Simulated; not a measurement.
# Ionisation of Tb: one atom, several choices of relativity, part 2 of 2

Aim: the ionisation energy of Tb ([Xe] 4f9 6s2) to Tb⁺ ([Xe] 4f9 6s1) for each choice of relativity, and which comes nearest the tabulated value.

The radial solver; Kohn-Sham, PBE, spin-unpolarised, spherical densities. In the logs a row gives level, spin channel, occupation and eigenvalue; Etot, Ekin, Encl (electron-nucleus), Eh (Hartree) and Exc are energies, all in hartree; err is the last residual, it the number of iterations. Earlier steps stand in the parts before.

### 11 scalar-relativistic, finite nucleus: Tb⁺

Settings of this run:

```text
Z 65
configuration [Xe] 4f9 6s1
relativity scalar-relativistic
functional pbe,pbe
spin unpolarised
nucleus finite rms 5.06 fm
c 137.035999084
```

The program printed:

```text
1s      1   2.0000       -1905.75396622
2s      1   2.0000        -316.11878752
2p      1   6.0000        -280.94997980
3s      1   2.0000         -70.29395800
3p      1   6.0000         -59.44527923
3d      1  10.0000         -45.30482097
4s      1   2.0000         -14.10785014
4p      1   6.0000         -10.53613936
4d      1  10.0000          -5.63227927
4f      1   9.0000          -0.34480783
5s      1   2.0000          -1.98043810
5p      1   6.0000          -1.14774125
6s      1   1.0000          -0.32112844
Etot -11707.791721363406
Ekin 12599.048590881801
Encl -28595.707555986322
Eh 4544.5825082759
Exc -255.7152645347849
err 1.8760072761033117e-09
it 18
```

Run time: 0.15 s. Hardware: 1 thread of Arm Neoverse V2, shared host; peak memory 0.24 GiB.

Δ-SCF with scalar-relativistic, finite nucleus: 6.163 eV.

### 12 Dirac, 2j+1 shares, finite nucleus: Tb

Settings of this run:

```text
Z 65
configuration [Xe] 4f9 6s2
relativity Dirac
functional pbe,pbe
spin unpolarised
j_filling average
nucleus finite rms 5.06 fm
c 137.035999084
```

The program printed:

```text
1s1/2   1   2.0000       -1903.44943302
2s1/2   1   2.0000        -315.37566164
2p1/2   1   2.0000        -299.72229861
2p3/2   1   4.0000        -272.28621913
3s1/2   1   2.0000         -69.94766487
3p1/2   1   2.0000         -63.13652762
3p3/2   1   4.0000         -57.47257142
3d3/2   1   4.0000         -45.73263284
3d5/2   1   6.0000         -44.49691396
4s1/2   1   2.0000         -13.85295309
4p1/2   1   2.0000         -11.18351846
4p3/2   1   4.0000          -9.92277355
4d3/2   1   4.0000          -5.52620745
4d5/2   1   6.0000          -5.29848220
4f5/2   1   3.8571          -0.12749885
4f7/2   1   5.1429          -0.09868599
5s1/2   1   2.0000          -1.74169129
5p1/2   1   2.0000          -1.02598658
5p3/2   1   4.0000          -0.86548607
6s1/2   1   2.0000          -0.13617907
Etot -11717.942317478852
Ekin 12813.345085665402
Encl -28844.88861122857
Eh 4570.819713662477
Exc -257.2185055781606
err 5.019730163305996e-09
it 16
```

Wall time 0.16 s (1 thread of Arm Neoverse V2, shared host); peak memory 0.24 GiB.

Highest occupied level: 4f7/2 at -2.685 eV.

### 13 Dirac, 2j+1 shares, finite nucleus: Tb⁺

Changes since step 12:

```diff
@@ -1,3 +1,3 @@
 Z 65
-configuration [Xe] 4f9 6s2
+configuration [Xe] 4f9 6s1
 relativity Dirac
```

The program printed:

```text
1s1/2   1   2.0000       -1903.68376429
2s1/2   1   2.0000        -315.60870770
2p1/2   1   2.0000        -299.95555524
2p3/2   1   4.0000        -272.51936924
3s1/2   1   2.0000         -70.17932342
3p1/2   1   2.0000         -63.36825651
3p3/2   1   4.0000         -57.70423853
3d3/2   1   4.0000         -45.96445394
3d5/2   1   6.0000         -44.72870864
4s1/2   1   2.0000         -14.08510543
4p1/2   1   2.0000         -11.41575113
4p3/2   1   4.0000         -10.15517228
4d3/2   1   4.0000          -5.75880598
4d5/2   1   6.0000          -5.53113754
4f5/2   1   3.8571          -0.36060737
4f7/2   1   5.1429          -0.33173860
5s1/2   1   2.0000          -1.97721246
5p1/2   1   2.0000          -1.26119152
5p3/2   1   4.0000          -1.10028497
6s1/2   1   1.0000          -0.32106186
Etot -11717.715746318083
Ekin 12813.095774837735
Encl -28829.565278923008
Eh 4555.832730864163
Exc -257.0789730969726
err 3.990578252627355e-09
it 17
```

It took 0.16 s on 1 thread of Arm Neoverse V2, shared host; peak memory 0.24 GiB.

Dirac, 2j+1 shares, finite nucleus gives an ionisation energy of 6.165 eV.

### 14 Dirac, c × 1.25: Tb

Settings of this run:

```text
Z 65
configuration [Xe] 4f9 6s2
relativity Dirac
functional pbe,pbe
spin unpolarised
j_filling average
nucleus point
c 171.295
```

The program printed:

```text
1s1/2   1   2.0000       -1858.30011338
2s1/2   1   2.0000        -303.60647809
2p1/2   1   2.0000        -288.73072686
2p3/2   1   4.0000        -272.11957391
3s1/2   1   2.0000         -67.19389610
3p1/2   1   2.0000         -60.65795199
3p3/2   1   4.0000         -57.24205756
3d3/2   1   4.0000         -45.63968517
3d5/2   1   6.0000         -44.85050143
4s1/2   1   2.0000         -13.18404100
4p1/2   1   2.0000         -10.61890339
4p3/2   1   4.0000          -9.86242243
4d3/2   1   4.0000          -5.50605642
4d5/2   1   6.0000          -5.36097634
4f5/2   1   3.8571          -0.16912120
4f7/2   1   5.1429          -0.15000106
5s1/2   1   2.0000          -1.64704240
5p1/2   1   2.0000          -0.96644507
5p3/2   1   4.0000          -0.87108837
6s1/2   1   2.0000          -0.13234514
Etot -11529.229162806412
Ekin 12170.411038265434
Encl -27976.20349849052
Eh 4529.269128772046
Exc -252.70583135337455
err 8.99250657689997e-09
it 15
```

Wall time 0.17 s (1 thread of Arm Neoverse V2, shared host); peak memory 0.24 GiB.

6s1/2 is the highest filled level (-3.601 eV).

### 15 Dirac, c × 1.25: Tb⁺

Changes since step 14:

```diff
@@ -1,3 +1,3 @@
 Z 65
-configuration [Xe] 4f9 6s2
+configuration [Xe] 4f9 6s1
 relativity Dirac
```

The program printed:

```text
1s1/2   1   2.0000       -1858.53164307
2s1/2   1   2.0000        -303.83701241
2p1/2   1   2.0000        -288.96141855
2p3/2   1   4.0000        -272.35021551
3s1/2   1   2.0000         -67.42338243
3p1/2   1   2.0000         -60.88748896
3p3/2   1   4.0000         -57.47156661
3d3/2   1   4.0000         -45.86931183
3d5/2   1   6.0000         -45.08011527
4s1/2   1   2.0000         -13.41395811
4p1/2   1   2.0000         -10.84888016
4p3/2   1   4.0000         -10.09247438
4d3/2   1   4.0000          -5.73624314
4d5/2   1   6.0000          -5.59118816
4f5/2   1   3.8571          -0.39949744
4f7/2   1   5.1429          -0.38034846
5s1/2   1   2.0000          -1.87890737
5p1/2   1   2.0000          -1.19771545
5p3/2   1   4.0000          -1.10204639
6s1/2   1   1.0000          -0.31252939
Etot -11529.008693545245
Ekin 12170.18570975394
Encl -27961.080004972886
Eh 4514.451841223221
Exc -252.56623954952033
err 1.2327647404189467e-09
it 17
```

It took 0.18 s on 1 thread of Arm Neoverse V2, shared host; peak memory 0.24 GiB.

Δ-SCF with Dirac, c × 1.25: 5.999 eV.

### 16 Dirac, c × 2: Tb

Settings of this run:

```text
Z 65
configuration [Xe] 4f9 6s2
relativity Dirac
functional pbe,pbe
spin unpolarised
j_filling average
nucleus point
c 274.072
```

The program printed:

```text
1s1/2   1   2.0000       -1813.48379498
2s1/2   1   2.0000        -292.09509339
2p1/2   1   2.0000        -278.00127557
2p3/2   1   4.0000        -271.86823984
3s1/2   1   2.0000         -64.49571222
3p1/2   1   2.0000         -58.23586527
3p3/2   1   4.0000         -56.97997037
3d3/2   1   4.0000         -45.52553459
3d5/2   1   6.0000         -45.21815144
4s1/2   1   2.0000         -12.53536147
4p1/2   1   2.0000         -10.07444815
4p3/2   1   4.0000          -9.79784424
4d3/2   1   4.0000          -5.48524138
4d5/2   1   6.0000          -5.42887998
4f5/2   1   3.8571          -0.21661570
4f7/2   1   5.1429          -0.20886820
5s1/2   1   2.0000          -1.55940251
5p1/2   1   2.0000          -0.91270852
5p3/2   1   4.0000          -0.87813145
6s1/2   1   2.0000          -0.12908821
Etot -11341.568601817196
Ekin 11568.307711152442
Encl -27148.705469483597
Eh 4487.1445216976845
Exc -248.31536518372525
err 8.051230620666225e-09
it 14
```

Run time: 0.16 s. Hardware: 1 thread of Arm Neoverse V2, shared host; peak memory 0.24 GiB.

Highest occupied level: 6s1/2 at -3.513 eV.

### 17 Dirac, c × 2: Tb⁺

Changes since step 16:

```diff
@@ -1,3 +1,3 @@
 Z 65
-configuration [Xe] 4f9 6s2
+configuration [Xe] 4f9 6s1
 relativity Dirac
```

The program printed:

```text
1s1/2   1   2.0000       -1813.71194183
2s1/2   1   2.0000        -292.32246048
2p1/2   1   2.0000        -278.22876197
2p3/2   1   4.0000        -272.09571170
3s1/2   1   2.0000         -64.72227746
3p1/2   1   2.0000         -58.46246760
3p3/2   1   4.0000         -57.20656486
3d3/2   1   4.0000         -45.75222070
3d5/2   1   6.0000         -45.44483368
4s1/2   1   2.0000         -12.76228306
4p1/2   1   2.0000         -10.30141243
4p3/2   1   4.0000         -10.02482876
4d3/2   1   4.0000          -5.71231266
4d5/2   1   6.0000          -5.65595780
4f5/2   1   3.8571          -0.44367609
4f7/2   1   5.1429          -0.43591950
5s1/2   1   2.0000          -1.78717435
5p1/2   1   2.0000          -1.13968140
5p3/2   1   4.0000          -1.10497318
6s1/2   1   1.0000          -0.30479295
Etot -11341.353540591595
Ekin 11568.100855252802
Encl -27133.815506001636
Eh 4472.537606156864
Exc -248.17649599962527
err 1.6774493275683456e-09
it 16
```

Run time: 0.18 s. Hardware: 1 thread of Arm Neoverse V2, shared host; peak memory 0.24 GiB.

Δ-SCF with Dirac, c × 2: 5.852 eV.

### 18 Dirac, c × 0.75: Tb

Settings of this run:

```text
Z 65
configuration [Xe] 4f9 6s2
relativity Dirac
functional pbe,pbe
spin unpolarised
j_filling average
nucleus point
c 102.777
```

The program printed:

```text
1s1/2   1   2.0000       -2020.06334237
2s1/2   1   2.0000        -346.14294196
2p1/2   1   2.0000        -328.15993701
2p3/2   1   4.0000        -272.35161870
3s1/2   1   2.0000         -77.11548194
3p1/2   1   2.0000         -69.53752107
3p3/2   1   4.0000         -57.91769495
3d3/2   1   4.0000         -45.88051199
3d5/2   1   6.0000         -43.67907238
4s1/2   1   2.0000         -15.62304208
4p1/2   1   2.0000         -12.67367558
4p3/2   1   4.0000         -10.05852060
4d3/2   1   4.0000          -5.57734189
4d5/2   1   6.0000          -5.16943259
4f5/2   1   3.8571          -0.05145010
4f7/2   1   5.1429          -0.00453596
5s1/2   1   2.0000          -2.01593530
5p1/2   1   2.0000          -1.20454968
5p3/2   1   4.0000          -0.86122221
6s1/2   1   2.0000          -0.15061564
Etot -12199.15157484454
Ekin 14665.247780123744
Encl -31267.36395535282
Eh 4672.151670743988
Exc -269.18707035945306
err 1.1627497047128781e-08
it 33
```

It took 0.4 s on 1 thread of Arm Neoverse V2, shared host; peak memory 0.24 GiB.

The top filled level is 4f7/2, -0.123 eV.

### 19 Dirac, c × 0.75: Tb⁺

Changes since step 18:

```diff
@@ -1,3 +1,3 @@
 Z 65
-configuration [Xe] 4f9 6s2
+configuration [Xe] 4f9 6s1
 relativity Dirac
```

The program printed:

```text
1s1/2   1   2.0000       -2020.29837798
2s1/2   1   2.0000        -346.37545627
2p1/2   1   2.0000        -328.39290231
2p3/2   1   4.0000        -272.58416221
3s1/2   1   2.0000         -77.34510859
3p1/2   1   2.0000         -69.76731245
3p3/2   1   4.0000         -58.14721190
3d3/2   1   4.0000         -46.11034929
3d5/2   1   6.0000         -43.90881113
4s1/2   1   2.0000         -15.85310695
4p1/2   1   2.0000         -12.90389552
4p3/2   1   4.0000         -10.28937957
4d3/2   1   4.0000          -5.80867133
4d5/2   1   6.0000          -5.40099172
4f5/2   1   3.8571          -0.28505696
4f7/2   1   5.1429          -0.23799454
5s1/2   1   2.0000          -2.25486058
5p1/2   1   2.0000          -1.44433397
5p3/2   1   4.0000          -1.10130489
6s1/2   1   1.0000          -0.34683388
Etot -12198.90529152927
Ekin 14664.895553397124
Encl -31251.92019120991
Eh 4657.174903200861
Exc -269.05555691734594
err 1.7467276231582618e-09
it 17
```

Wall time 0.18 s (1 thread of Arm Neoverse V2, shared host); peak memory 0.24 GiB.

Δ-SCF with Dirac, c × 0.75: 6.702 eV.

### 20 What came out

What follows sums up all 2 parts.

```tsv
relativity	E(Tb) (hartree)	Δ-SCF (eV)	−ε(HOMO) (eV)	<r> HOMO (bohr)	error (eV)	time, both runs
non-relativistic	-11229.6001	5.771	3.465	4.439	-0.09	0.23 s
scalar-relativistic	-11708.9410	6.164	3.031	0.9103	+0.30	0.33 s
Dirac, 2j+1 shares	-11718.8709	6.166	2.683	0.9213	+0.30	0.36 s
Dirac, low j first	-11718.9325	6.163	2.546	0.9251	+0.30	0.37 s
scalar-relativistic, finite nucleus	-11708.0182	6.163	3.033	0.9103	+0.30	0.3 s
Dirac, 2j+1 shares, finite nucleus	-11717.9423	6.165	2.685	0.9212	+0.30	0.32 s
Dirac, c × 1.25	-11529.2292	5.999	3.601	4.273	+0.14	0.35 s
Dirac, c × 2	-11341.5686	5.852	3.513	4.378	-0.01	0.34 s
Dirac, c × 0.75	-12199.1516	6.702	0.123	1.020	+0.84	0.58 s
```

The NIST Atomic Spectra Database lists 5.864 eV (measured). The smallest miss is that of non-relativistic (-0.09 eV), the largest that of Dirac, 2j+1 shares (+0.30 eV). A non-relativistic run comes nearest only by cancelling errors. Runs with a scaled speed of light are not ranked. The ionisation energies span 0.93 eV, the total energies of Tb 26383 eV (scaled speeds of light included): most of the change in the total cancels in the difference. From the non-relativistic level to Dirac, 2j+1 shares, finite nucleus the 1s level goes from -48623 to -51795 eV and the ionisation energy moves by +0.39 eV. Levels marked c × scale the speed of light and are no model of nature. Spin polarisation and multiplet splitting of open shells are left out at every level. The highest level changes shell from one choice to another, so −ε(HOMO) and Δ-SCF need not concern the same electron.
